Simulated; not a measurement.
# The iron atom (quintet): density functionals in def2-SVP

What do functionals of several rungs give for the iron atom (quintet)?

Program: an electronic-structure code, Gaussian basis. Level of theory: def2-SVP, all electrons in the functionals, frozen cores in the correlation of double hybrids and RPA. These are calculated values, not measurements.

The runs, in order: SPW92, PBE, BLYP, revPBE, r2SCAN, B97M-V, PBE0, B3LYP, r2SCANh, r2SCAN0, BHLYP, CAM-B3LYP, wB97X-V, wB97M-V, HSE06, B2PLYP, PBE-QIDH, RPA-PBE.

## Step 1: The atom

A free atom, in its lowest state of this spin that the program finds.

1 atom, charge 0, spin multiplicity 5.

No dispersion term is added; B97M-V, wB97X-V, wB97M-V hold VV10 nonlocal correlation. B3LYP takes the VWN-RPA correlation. HSE06 is the plane-wave form.

## Step 2: SPW92 (unrestricted)

The input, in.yaml:

```yaml
crystal:
  periodic: [false, false, false]
  atoms:
    - {symbol: Fe, position_ang: [0.000000, 0.000000, 0.000000]}
basis:
  gaussian: {orbitals: def2-SVP}
magnetization: {spin_polarized: true, initial_magnetization: 4}
hamiltonian: {xc: {name: SPW92}}
```

Command:

```bash
$ dft run in.yaml --threads 1 --pin off --events-out ev --progress --plain --max-ram 3916MiB
```

Standard output:

```text
Functional definition: SPW92
  name "SPW92"
  cite "Dirac, Proc. Camb. Phil. Soc. 26, 376 (1930) doi:10.1017/S0305004100016108"
  cite "Slater, Phys. Rev. 81, 385 (1951) doi:10.1103/PhysRev.81.385"
  cite "Perdew & Wang, Phys. Rev. B 45, 13244 (1992) doi:10.1103/PhysRevB.45.13244"
  exchange = slater_x
  correlation = pw_c
352 factors; their error is unknown
mean field evaluation 1: about -34306.2917 eV, gradient 3.8e1 eV
mean field evaluation 2: about -34114.1360 eV, gradient 9.2e1 eV
mean field evaluation 4: about -34305.5581 eV, gradient 4.1e1 eV
mean field evaluation 8: about -34313.1106 eV, gradient 2.1e0 eV
mean field evaluation 16: about -34313.1435 eV, gradient 1.5e-5 eV
mean field evaluation 32: about -34313.1466 eV, gradient 1.1e-1 eV
mean field evaluation 64: about -34313.0616 eV, gradient 6.9e-1 eV
mean field evaluation 96: about -34312.6858 eV, gradient 7.6e0 eV
mean field evaluation 128: about -34311.8205 eV, gradient 5.3e-1 eV
mean field evaluation 160: about -34313.1346 eV, gradient 4.2e-5 eV
mean field -34313.14353250 eV, -1260.9847665353 hartree, gradient 9.9e-7 eV, S^2 6.005209; 8 other end points of the search recorded, 0 dependent functions left out
reference -34313.14356006 eV, -1260.9847675482 hartree; 15, 11 occupied and 16, 20 virtual orbitals, 352 factors
Total energy: -34313.14356006 eV, -1260.9847675482 hartree
```

Run time: 4 s. Hardware: 1 thread of Intel Xeon, shared host.

From the report: ⟨S²⟩ of the determinant 6.005 (pure quintet: 6.00).

## Step 3: PBE (unrestricted)

in.yaml, as its differences from that of step 2:

```diff
@@ -7,2 +7,3 @@
 magnetization: {spin_polarized: true, initial_magnetization: 4}
-hamiltonian: {xc: {name: SPW92}}
+hamiltonian: {xc: {name: PBE}}
+output: {orbitals: {seedname: orbitals}}
```

Same command.

Standard output:

```text
Functional definition: PBE
  name "PBE"
  cite "Perdew, Burke & Ernzerhof, Phys. Rev. Lett. 77, 3865 (1996) doi:10.1103/PhysRevLett.77.3865"
  parent pbe
  parameter kappa = 0.804
  parameter beta = 0.06672455060314922
  exchange = pbe_x(kappa = kappa, mu = beta*pi^2/3)
  correlation = pbe_c(beta = beta)
352 factors; their error is unknown
mean field evaluation 1: about -34366.9604 eV, gradient 3.8e1 eV
mean field evaluation 2: about -34176.1687 eV, gradient 9.1e1 eV
mean field evaluation 4: about -34366.7368 eV, gradient 4.1e1 eV
mean field evaluation 8: about -34374.1216 eV, gradient 1.1e-1 eV
mean field evaluation 16: about -34374.1141 eV, gradient 1.0e-5 eV
mean field evaluation 32: about -34374.1009 eV, gradient 6.0e-6 eV
mean field evaluation 64: about -34373.0475 eV, gradient 2.7e0 eV
mean field evaluation 96: about -34374.1013 eV, gradient 1.8e-1 eV
mean field evaluation 128: about -34374.0390 eV, gradient 2.3e0 eV
mean field evaluation 160: about -34374.1042 eV, gradient 4.7e-3 eV
mean field -34374.11407708 eV, -1263.2253927215 hartree, gradient 9.6e-6 eV, S^2 6.006068; 11 other end points of the search recorded, 0 dependent functions left out
reference -34374.11410556 eV, -1263.2253937681 hartree; 15, 11 occupied and 16, 20 virtual orbitals, 352 factors
Total energy: -34374.11410556 eV, -1263.2253937681 hartree
```

Run time: 11 s. Hardware: 1 thread of Intel Xeon, shared host.

From the report: ⟨S²⟩ of the determinant 6.006 (pure quintet: 6.00).

## Step 4: BLYP (unrestricted)

in.yaml, as its differences from that of step 3:

```diff
@@ -7,3 +7,2 @@
 magnetization: {spin_polarized: true, initial_magnetization: 4}
-hamiltonian: {xc: {name: PBE}}
-output: {orbitals: {seedname: orbitals}}
+hamiltonian: {xc: {name: BLYP}}
```

Launched as before.

Standard output:

```text
Functional definition: BLYP
  name "BLYP"
  cite "Becke, Phys. Rev. A 38, 3098 (1988) doi:10.1103/PhysRevA.38.3098"
  cite "Lee, Yang & Parr, Phys. Rev. B 37, 785 (1988) doi:10.1103/PhysRevB.37.785"
  parameter beta = 0.0042
  parameter a = 0.04918
  parameter b = 0.132
  parameter c = 0.2533
  parameter d = 0.349
  exchange = b88_x(beta = beta)
  correlation = lyp_c(a = a, b = b, c = c, d = d)
352 factors; their error is unknown
mean field evaluation 1: about -34375.2743 eV, gradient 3.8e1 eV
mean field evaluation 2: about -34183.8172 eV, gradient 9.2e1 eV
mean field evaluation 4: about -34375.1970 eV, gradient 4.0e1 eV
mean field evaluation 8: about -34382.4297 eV, gradient 3.7e0 eV
mean field evaluation 16: about -34382.4755 eV, gradient 1.9e-5 eV
mean field evaluation 32: about -34381.0707 eV, gradient 5.5e-1 eV
mean field evaluation 64: about -34382.5031 eV, gradient 3.3e-2 eV
mean field evaluation 96: about -34382.4902 eV, gradient 2.9e-1 eV
mean field evaluation 128: about -34382.5019 eV, gradient 6.6e-2 eV
mean field evaluation 160: about -34382.4800 eV, gradient 2.1e0 eV
mean field evaluation 192: about -34382.5004 eV, gradient 5.8e-2 eV
mean field -34382.50048508 eV, -1263.5335875310 hartree, gradient 5.0e-7 eV, S^2 6.004150; 11 other end points of the search recorded, 0 dependent functions left out
reference -34382.50068240 eV, -1263.5335947821 hartree; 15, 11 occupied and 16, 20 virtual orbitals, 352 factors
Total energy: -34382.50068240 eV, -1263.5335947821 hartree
```

It took 14 s on 1 thread of Intel Xeon, shared host.

From the report: ⟨S²⟩ of the determinant 6.004 (pure quintet: 6.00).

## Step 5: revPBE (unrestricted)

in.yaml, as its differences from that of step 4:

```diff
@@ -7,2 +7,2 @@
 magnetization: {spin_polarized: true, initial_magnetization: 4}
-hamiltonian: {xc: {name: BLYP}}
+hamiltonian: {xc: {name: revPBE}}
```

Launched as before.

Standard output:

```text
Functional definition: revPBE
  name "revPBE"
  cite "Zhang & Yang, Phys. Rev. Lett. 80, 890 (1998) doi:10.1103/PhysRevLett.80.890"
  cite "Perdew, Burke & Ernzerhof, Phys. Rev. Lett. 77, 3865 (1996) doi:10.1103/PhysRevLett.77.3865"
  parameter kappa = 1.245
  parameter beta = 0.06672455060314922
  exchange = pbe_x(kappa = kappa, mu = beta*pi^2/3)
  correlation = pbe_c(beta = beta)
352 factors; their error is unknown
mean field evaluation 1: about -34370.7559 eV, gradient 3.8e1 eV
mean field evaluation 2: about -34180.2447 eV, gradient 9.1e1 eV
mean field evaluation 4: about -34370.6388 eV, gradient 4.1e1 eV
mean field evaluation 8: about -34378.0192 eV, gradient 1.4e-1 eV
mean field evaluation 16: about -34378.0127 eV, gradient 6.4e-5 eV
mean field evaluation 32: about -34377.9848 eV, gradient 1.0e-6 eV
mean field evaluation 64: about -34377.9848 eV, gradient 5.1e-4 eV
mean field evaluation 96: about -34377.9902 eV, gradient 1.9e-1 eV
mean field evaluation 128: about -34377.9847 eV, gradient 5.7e-2 eV
mean field -34378.01265678 eV, -1263.3686628826 hartree, gradient 1.1e-5 eV, S^2 6.006575; 9 other end points of the search recorded, 0 dependent functions left out
reference -34378.01269186 eV, -1263.3686641719 hartree; 15, 11 occupied and 16, 20 virtual orbitals, 352 factors
Total energy: -34378.01269186 eV, -1263.3686641719 hartree
```

It took 10 s on 1 thread of Intel Xeon, shared host.

From the report: ⟨S²⟩ of the determinant 6.007 (pure quintet: 6.00).

## Step 6: r2SCAN (unrestricted)

in.yaml, as its differences from that of step 5:

```diff
@@ -7,2 +7,2 @@
 magnetization: {spin_polarized: true, initial_magnetization: 4}
-hamiltonian: {xc: {name: revPBE}}
+hamiltonian: {xc: {name: r2SCAN}}
```

Launched as before.

Standard output:

```text
Functional definition: r2SCAN
  name "r2SCAN"
  cite "Furness, Kaplan, Ning, Perdew & Sun, J. Phys. Chem. Lett. 11, 8208 (2020) doi:10.1021/acs.jpclett.0c02405"
  cite "Furness, Kaplan, Ning, Perdew & Sun, J. Phys. Chem. Lett. 11, 9248 (2020) doi:10.1021/acs.jpclett.0c03077"
  parent r2scan
  parameter k0 = 0.174
  parameter k1 = 0.065
  parameter a1 = 4.9479
  exchange = r2scan_x(k0 = k0, k1 = k1, a1 = a1)
  correlation = r2scan_c
352 factors; their error is unknown
mean field evaluation 1: about -34372.5609 eV, gradient 3.8e1 eV
mean field evaluation 2: about -34231.9823 eV, gradient 1.1e2 eV
mean field evaluation 4: about -34377.8864 eV, gradient 1.8e1 eV
mean field evaluation 8: about -34380.2459 eV, gradient 4.1e-1 eV
mean field evaluation 16: about -34380.2493 eV, gradient 2.3e-3 eV
mean field evaluation 32: about -34378.8396 eV, gradient 6.9e-1 eV
mean field evaluation 64: about -34376.6876 eV, gradient 2.4e1 eV
mean field evaluation 96: about -34380.1156 eV, gradient 5.8e0 eV
mean field evaluation 128: about -34380.2493 eV, gradient 1.9e-3 eV
mean field evaluation 160: about -34379.5025 eV, gradient 9.7e0 eV
mean field evaluation 192: about -34380.1187 eV, gradient 5.8e0 eV
mean field -34380.24929918 eV, -1263.4508579748 hartree, gradient 1.2e-5 eV, S^2 6.012146; 12 other end points of the search recorded, 0 dependent functions left out
reference -34380.24932426 eV, -1263.4508588966 hartree; 15, 11 occupied and 16, 20 virtual orbitals, 352 factors
Total energy: -34380.24932426 eV, -1263.4508588966 hartree
```

Run time: 20 s. Hardware: 1 thread of Intel Xeon, shared host.

From the report: ⟨S²⟩ of the determinant 6.012 (pure quintet: 6.00).

## Step 7: B97M-V (unrestricted)

in.yaml, as its differences from that of step 6:

```diff
@@ -7,2 +7,2 @@
 magnetization: {spin_polarized: true, initial_magnetization: 4}
-hamiltonian: {xc: {name: r2SCAN}}
+hamiltonian: {xc: {name: B97M-V}}
```

The command is unchanged.

Standard output:

```text
Functional definition: B97M-V
  name "B97M-V"
  cite "Mardirossian & Head-Gordon, J. Chem. Phys. 142, 074111 (2015) doi:10.1063/1.4907719"
  cite "Becke, J. Chem. Phys. 107, 8554 (1997) doi:10.1063/1.475007"
  cite "Vydrov & Van Voorhis, J. Chem. Phys. 133, 244103 (2010) doi:10.1063/1.3521275"
  # Of w^i u^j: cxij and so on, Table III.
  parameter cx00 = 1.000
  parameter cx01 = 1.308
  parameter cx02 = 1.901
  parameter cx10 = 0.416
  parameter cx11 = 3.070
  parameter css00 = 1.000
  parameter css02 = -1.855
  parameter css10 = -5.668
  parameter css32 = -20.497
  parameter css42 = -20.364
  parameter cos00 = 1.000
  parameter cos01 = 1.573
  parameter cos03 = -6.298
  parameter cos10 = 2.535
  parameter cos32 = -6.427
  parameter b = 6.0
  parameter c = 0.01
  gx(w, u) = cx00 + cx01*u + cx02*u^2 + (cx10 + cx11*u)*w
  gss(w, u) = css00 + css02*u^2 + css10*w + (css32*w^3 + css42*w^4)*u^2
  gos(w, u) = cos00 + cos01*u + cos03*u^3 + cos10*w + cos32*w^3*u^2
  exchange = spin_sum(e_x_unif_s*gx(b97_w, b97_u_x))
  correlation = spin_sum(e_c_pw_mod_same_spin*gss(b97_w, b97_u_same))
      + integral(e_c_pw_mod_opposite_spin*gos(b97_w_opposite, b97_u_opposite)) + vv10(b, c)
352 factors; their error is unknown
mean field evaluation 1: about -34365.4647 eV, gradient 3.7e1 eV
mean field evaluation 2: about -34176.5061 eV, gradient 8.9e1 eV
mean field evaluation 4: about -34365.9330 eV, gradient 4.1e1 eV
mean field evaluation 8: about -34366.0423 eV, gradient 4.0e1 eV
mean field evaluation 16: about -34373.2777 eV, gradient 1.0e-2 eV
mean field evaluation 32: about -34371.9126 eV, gradient 1.9e-2 eV
mean field evaluation 64: about -34373.2777 eV, gradient 4.2e-5 eV
mean field evaluation 96: about -34373.2242 eV, gradient 3.3e-2 eV
mean field evaluation 128: about -34373.2777 eV, gradient 7.6e-3 eV
mean field evaluation 160: about -34373.2777 eV, gradient 2.7e-5 eV
mean field -34373.27774050 eV, -1263.1946579190 hartree, gradient 2.7e-5 eV, S^2 6.009317; 12 other end points of the search recorded, 0 dependent functions left out
reference -34373.27778260 eV, -1263.1946594662 hartree; 15, 11 occupied and 16, 20 virtual orbitals, 352 factors
Total energy: -34373.27778260 eV, -1263.1946594662 hartree
```

Run time: 53 s. Hardware: 1 thread of Intel Xeon, shared host.

From the report: ⟨S²⟩ of the determinant 6.009 (pure quintet: 6.00).

## Step 8: PBE0 (unrestricted)

in.yaml, as its differences from that of step 7:

```diff
@@ -7,2 +7,3 @@
 magnetization: {spin_polarized: true, initial_magnetization: 4}
-hamiltonian: {xc: {name: B97M-V}}
+hamiltonian: {xc: {name: PBE0}}
+output: {orbitals: {seedname: orbitals}}
```

The command is unchanged.

Standard output:

```text
Functional definition: PBE0
  name "PBE0"
  cite "Adamo & Barone, J. Chem. Phys. 110, 6158 (1999) doi:10.1063/1.478522"
  cite "Perdew, Burke & Ernzerhof, Phys. Rev. Lett. 77, 3865 (1996) doi:10.1103/PhysRevLett.77.3865"
  parent pbe
  parameter a = 0.25
  parameter kappa = 0.804
  parameter beta = 0.06672455060314922
  exchange = (1 - a)*pbe_x(kappa = kappa, mu = beta*pi^2/3) + a*exact_x
  correlation = pbe_c(beta = beta)
237 factors; integrals over basis functions are off by at most 1.4e-4 eV
mean field evaluation 1: about -34368.7450 eV, gradient 3.4e1 eV
mean field evaluation 2: about -34273.8795 eV, gradient 1.0e2 eV
mean field evaluation 4: about -34373.2670 eV, gradient 2.4e0 eV
mean field evaluation 8: about -34373.7426 eV, gradient 1.5e1 eV
mean field evaluation 16: about -34375.0357 eV, gradient 6.8e-2 eV
mean field evaluation 32: about -34375.0358 eV, gradient 1.0e-2 eV
mean field -34375.03577969 eV, -1263.2592646674 hartree, gradient 2.8e-6 eV, S^2 6.007484; 4 other end points of the search recorded, 0 dependent functions left out
reference -34375.03580206 eV, -1263.2592654897 hartree; 15, 11 occupied and 16, 20 virtual orbitals, 237 factors
Total energy: -34375.03580206 eV, -1263.2592654897 hartree
```

Wall time 3.3 s (1 thread of Intel Xeon, shared host).

From the report: ⟨S²⟩ of the determinant 6.007 (pure quintet: 6.00).

## Step 9: B3LYP (unrestricted)

in.yaml, as its differences from that of step 8:

```diff
@@ -7,3 +7,2 @@
 magnetization: {spin_polarized: true, initial_magnetization: 4}
-hamiltonian: {xc: {name: PBE0}}
-output: {orbitals: {seedname: orbitals}}
+hamiltonian: {xc: {name: B3LYP}}
```

The command is unchanged.

Standard output:

```text
Functional definition: B3LYP
  name "B3LYP"
  cite "Stephens, Devlin, Chabalowski & Frisch, J. Phys. Chem. 98, 11623 (1994) doi:10.1021/j100096a001"
  cite "Becke, Phys. Rev. A 38, 3098 (1988) doi:10.1103/PhysRevA.38.3098"
  cite "Lee, Yang & Parr, Phys. Rev. B 37, 785 (1988) doi:10.1103/PhysRevB.37.785"
  cite "Vosko, Wilk & Nusair, Can. J. Phys. 58, 1200 (1980) doi:10.1139/p80-159"
  parameter a0 = 0.2
  parameter ax = 0.72
  parameter ac = 0.81
  exchange = (1 - a0 - ax)*slater_x + ax*b88_x + a0*exact_x
  correlation = (1 - ac)*vwn_rpa_c + ac*lyp_c
237 factors; integrals over basis functions are off by at most 1.4e-4 eV
mean field evaluation 1: about -34375.5770 eV, gradient 3.5e1 eV
mean field evaluation 2: about -34277.3022 eV, gradient 1.0e2 eV
mean field evaluation 4: about -34379.7738 eV, gradient 2.4e1 eV
mean field evaluation 8: about -34382.0519 eV, gradient 3.3e-1 eV
mean field evaluation 16: about -34382.0603 eV, gradient 2.2e0 eV
mean field evaluation 32: about -34382.0632 eV, gradient 1.5e-1 eV
mean field evaluation 64: about -34382.0268 eV, gradient 1.3e0 eV
mean field -34382.07002923 eV, -1263.5177685703 hartree, gradient 1.5e-6 eV, S^2 6.004938; 5 other end points of the search recorded, 0 dependent functions left out
reference -34382.07018054 eV, -1263.5177741308 hartree; 15, 11 occupied and 16, 20 virtual orbitals, 237 factors
Total energy: -34382.07018054 eV, -1263.5177741308 hartree
```

It took 4.3 s on 1 thread of Intel Xeon, shared host.

From the report: ⟨S²⟩ of the determinant 6.005 (pure quintet: 6.00).

## Step 10: r2SCANh (unrestricted)

in.yaml, as its differences from that of step 9:

```diff
@@ -7,2 +7,2 @@
 magnetization: {spin_polarized: true, initial_magnetization: 4}
-hamiltonian: {xc: {name: B3LYP}}
+hamiltonian: {xc: {name: r2SCANh}}
```

Launched as before.

Standard output:

```text
Functional definition: r2SCANh
  name "r2SCANh"
  cite "Bursch, Neugebauer, Ehlert & Grimme, J. Chem. Phys. 156, 134105 (2022) doi:10.1063/5.0086040"
  cite "Furness, Kaplan, Ning, Perdew & Sun, J. Phys. Chem. Lett. 11, 8208 (2020) doi:10.1021/acs.jpclett.0c02405"
  cite "Furness, Kaplan, Ning, Perdew & Sun, J. Phys. Chem. Lett. 11, 9248 (2020) doi:10.1021/acs.jpclett.0c03077"
  parent r2scan
  parameter a = 0.1
  parameter k0 = 0.174
  parameter k1 = 0.065
  parameter a1 = 4.9479
  exchange = (1 - a)*r2scan_x(k0 = k0, k1 = k1, a1 = a1) + a*exact_x
  correlation = r2scan_c
237 factors; integrals over basis functions are off by at most 1.4e-4 eV
mean field evaluation 1: about -34372.8109 eV, gradient 3.6e1 eV
mean field evaluation 2: about -34279.6432 eV, gradient 1.0e2 eV
mean field evaluation 4: about -34378.7756 eV, gradient 1.6e1 eV
mean field evaluation 8: about -34380.0433 eV, gradient 3.2e-1 eV
mean field evaluation 16: about -34380.0622 eV, gradient 1.3e-2 eV
mean field evaluation 32: about -34380.0465 eV, gradient 6.7e-1 eV
mean field evaluation 64: about -34379.8656 eV, gradient 9.5e-1 eV
mean field -34380.06221948 eV, -1263.4439829229 hartree, gradient 6.6e-6 eV, S^2 6.012761; 10 other end points of the search recorded, 0 dependent functions left out
reference -34380.06224203 eV, -1263.4439837514 hartree; 15, 11 occupied and 16, 20 virtual orbitals, 237 factors
Total energy: -34380.06224203 eV, -1263.4439837514 hartree
```

Run time: 9 s. Hardware: 1 thread of Intel Xeon, shared host.

From the report: ⟨S²⟩ of the determinant 6.013 (pure quintet: 6.00).

## Step 11: r2SCAN0 (unrestricted)

in.yaml, as its differences from that of step 10:

```diff
@@ -7,2 +7,2 @@
 magnetization: {spin_polarized: true, initial_magnetization: 4}
-hamiltonian: {xc: {name: r2SCANh}}
+hamiltonian: {xc: {name: r2SCAN0}}
```

The command is unchanged.

Standard output:

```text
Functional definition: r2SCAN0
  name "r2SCAN0"
  cite "Bursch, Neugebauer, Ehlert & Grimme, J. Chem. Phys. 156, 134105 (2022) doi:10.1063/5.0086040"
  cite "Furness, Kaplan, Ning, Perdew & Sun, J. Phys. Chem. Lett. 11, 8208 (2020) doi:10.1021/acs.jpclett.0c02405"
  cite "Furness, Kaplan, Ning, Perdew & Sun, J. Phys. Chem. Lett. 11, 9248 (2020) doi:10.1021/acs.jpclett.0c03077"
  parent r2scan
  parameter a = 0.25
  parameter k0 = 0.174
  parameter k1 = 0.065
  parameter a1 = 4.9479
  exchange = (1 - a)*r2scan_x(k0 = k0, k1 = k1, a1 = a1) + a*exact_x
  correlation = r2scan_c
237 factors; integrals over basis functions are off by at most 1.4e-4 eV
mean field evaluation 1: about -34373.1592 eV, gradient 3.4e1 eV
mean field evaluation 2: about -34318.4791 eV, gradient 9.5e1 eV
mean field evaluation 4: about -34378.2914 eV, gradient 9.3e0 eV
mean field evaluation 8: about -34378.4195 eV, gradient 1.4e1 eV
mean field evaluation 16: about -34379.8331 eV, gradient 1.1e-2 eV
mean field evaluation 32: about -34379.8331 eV, gradient 3.4e-4 eV
mean field -34379.83309030 eV, -1263.4355625808 hartree, gradient 5.5e-6 eV, S^2 6.012307; 10 other end points of the search recorded, 0 dependent functions left out
reference -34379.83310931 eV, -1263.4355632794 hartree; 15, 11 occupied and 16, 20 virtual orbitals, 237 factors
Total energy: -34379.83310931 eV, -1263.4355632794 hartree
```

Wall time 8.9 s (1 thread of Intel Xeon, shared host).

From the report: ⟨S²⟩ of the determinant 6.012 (pure quintet: 6.00).

## Step 12: BHLYP (unrestricted)

in.yaml, as its differences from that of step 11:

```diff
@@ -7,2 +7,2 @@
 magnetization: {spin_polarized: true, initial_magnetization: 4}
-hamiltonian: {xc: {name: r2SCAN0}}
+hamiltonian: {xc: {name: BHLYP}}
```

Launched as before.

Standard output:

```text
Functional definition: BHLYP
  name "BHLYP"
  cite "Becke, J. Chem. Phys. 98, 1372 (1993) doi:10.1063/1.464304"
  cite "Becke, Phys. Rev. A 38, 3098 (1988) doi:10.1103/PhysRevA.38.3098"
  cite "Lee, Yang & Parr, Phys. Rev. B 37, 785 (1988) doi:10.1103/PhysRevB.37.785"
  parameter a = 0.5
  exchange = (1 - a)*b88_x + a*exact_x
  correlation = lyp_c
237 factors; integrals over basis functions are off by at most 1.4e-4 eV
mean field evaluation 1: about -34375.0783 eV, gradient 3.0e1 eV
mean field evaluation 2: about -34369.2870 eV, gradient 5.8e1 eV
mean field evaluation 4: about -34380.7657 eV, gradient 3.2e0 eV
mean field evaluation 8: about -34380.8253 eV, gradient 2.7e-2 eV
mean field evaluation 16: about -34380.8252 eV, gradient 1.3e-2 eV
mean field evaluation 32: about -34379.8222 eV, gradient 4.2e0 eV
mean field evaluation 64: about -34380.8307 eV, gradient 7.9e-3 eV
mean field -34380.83074719 eV, -1263.4722257950 hartree, gradient 2.7e-6 eV, S^2 6.005139; 2 other end points of the search recorded, 0 dependent functions left out
reference -34380.83084622 eV, -1263.4722294344 hartree; 15, 11 occupied and 16, 20 virtual orbitals, 237 factors
Total energy: -34380.83084622 eV, -1263.4722294344 hartree
```

Run time: 6.5 s. Hardware: 1 thread of Intel Xeon, shared host.

From the report: ⟨S²⟩ of the determinant 6.005 (pure quintet: 6.00).

(Continued in part 2 of 2.)
